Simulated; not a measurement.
# CoNH2 (singlet): trial inputs and their diagnosis at a displaced geometry (v2)

2 inputs are run for CoNH2 (singlet) as typed; the log has to tell whether the result can be used and what must change.

The runs use an electronic-structure code, Gaussian basis; the settings change from run to run.

13 further runs of the same task are left out: 3 that didn't finish, 10 set aside as unsound or not needed. Runs told in other sessions of the task aren't counted.

## (1) What is computed

The geometry is a PBE0/def2-TZVP stationary point (not a proven minimum) with its atoms shifted at random (size 0.100 Å).

4 atoms, charge 0, spin multiplicity 1.

Atoms are counted from 1 here; the program's logs count them from 0.

Bond lengths: Co1–N2 1.698 Å, N2–H3 0.994 Å, N2–H4 1.092 Å. Angles: Co1–N2–H3 125.6°, Co1–N2–H4 119.8°, H3–N2–H4 111.3°.

## (2) Input 1

Input file in.yaml:

```yaml
crystal:
  periodic: [false, false, false]
  atoms:
    - {symbol: Co, position_ang: [0.032065, -0.000175, 0.376720]}
    - {symbol: N, position_ang: [-0.132809, 0.008199, -1.313291]}
    - {symbol: H, position_ang: [-0.056188, 0.808379, -1.897322]}
    - {symbol: H, position_ang: [0.026920, -0.912098, -1.879108]}
basis:
  gaussian: {orbitals: def2-SVP}
correlation: {active_space: {window: {electrons: 2, orbitals: 2}, states: [{multiplicity: 1, weights: [1, 1, 1, 1, 1, 1, 1, 1, 1, 1, 1, 1, 1, 1, 1, 1, 1, 1, 1, 1, 1, 1, 1, 1, 1, 1, 1, 1, 1, 1]}]}}
```

Started as:

```sh
$ dft run in.yaml --threads 1 --pin off --events-out ev --progress --plain --max-ram 2393MiB
```

Standard output:

```text
Functional definition: HF
  name "HF"
  cite "Fock, Z. Phys. 61, 126 (1930) doi:10.1007/BF01340294"
  parent pbe
  exchange = exact_x
  correlation = 0
1035 factors; integrals over basis functions are off by at most 2.4e-7 eV
mean field evaluation 1: about -39066.9737 eV, gradient 1.1e2 eV
mean field evaluation 2: about -39067.0998 eV, gradient 1.1e2 eV
mean field evaluation 4: about -39076.6557 eV, gradient 7.8e1 eV
mean field evaluation 8: about -39090.5262 eV, gradient 1.4e0 eV
mean field evaluation 16: about -39090.5963 eV, gradient 2.1e-1 eV
mean field evaluation 32: about -39090.7476 eV, gradient 3.3e-3 eV
mean field evaluation 64: about -39090.7062 eV, gradient 5.7e0 eV
mean field evaluation 96: about -39090.7351 eV, gradient 1.9e-1 eV
mean field evaluation 128: about -39090.2027 eV, gradient 2.2e1 eV
mean field evaluation 160: about -39090.6286 eV, gradient 5.5e0 eV
mean field evaluation 192: about -39090.7475 eV, gradient 1.2e-2 eV
mean field evaluation 224: about -39090.6038 eV, gradient 1.7e-1 eV
mean field evaluation 256: about -39090.4285 eV, gradient 8.8e-1 eV
mean field -39090.74759385 eV, -1436.5584774138 hartree, gradient 5.6e-6 eV, S^2 0.000000; 14 other end points of the search recorded, 0 dependent functions left out
reference -39090.74759385 eV, -1436.5584774138 hartree; 18, 18 occupied and 37, 37 virtual orbitals, 1035 factors
Error: 30 states are sought, and the space of determinants holds 3 states of this symmetry and spin
```

Wall time 10 s (1 thread of Arm Neoverse N1, shared host).

**Diagnosis.** The run stopped with an error. The list of states asked for (weights, spin or count) can't be met. Fix: mend what the message names.

## (3) Input 2

Input file in.yaml:

```yaml
crystal:
  periodic: [false, false, false]
  atoms:
    - {symbol: Co, position_ang: [0.032065, -0.000175, 0.376720]}
    - {symbol: N, position_ang: [-0.132809, 0.008199, -1.313291]}
    - {symbol: H, position_ang: [-0.056188, 0.808379, -1.897322]}
    - {symbol: H, position_ang: [0.026920, -0.912098, -1.879108]}
basis:
  gaussian: {orbitals: "6-31G*"}
magnetization: {spin_polarized: false}
hamiltonian: {pseudopotentials: {relativity: scalar}}
correlation: {method: sc_nevpt2, electrons: valence}
accuracy: high
```

Launched as before.

Standard output:

```text
Error: this correlation method needs an active space: name one as the reference
```

It took 0.03 s on 1 thread of Arm Neoverse N1, shared host.

What is wrong: The run was refused. This method needs an active space and has none. To mend it, add an active_space block.

## (4) Summary

```tsv
input	level	ended	cause	time
1	CASSCF(2,2)/def2-SVP	stopped by an error	the list of states asked for (weights, spin or count) can't be met	10 s
2	'sc_nevpt2'/6-31G*	refused	this method needs an active space and has none	0.03 s
```

1 stopped by an error, 1 refused.
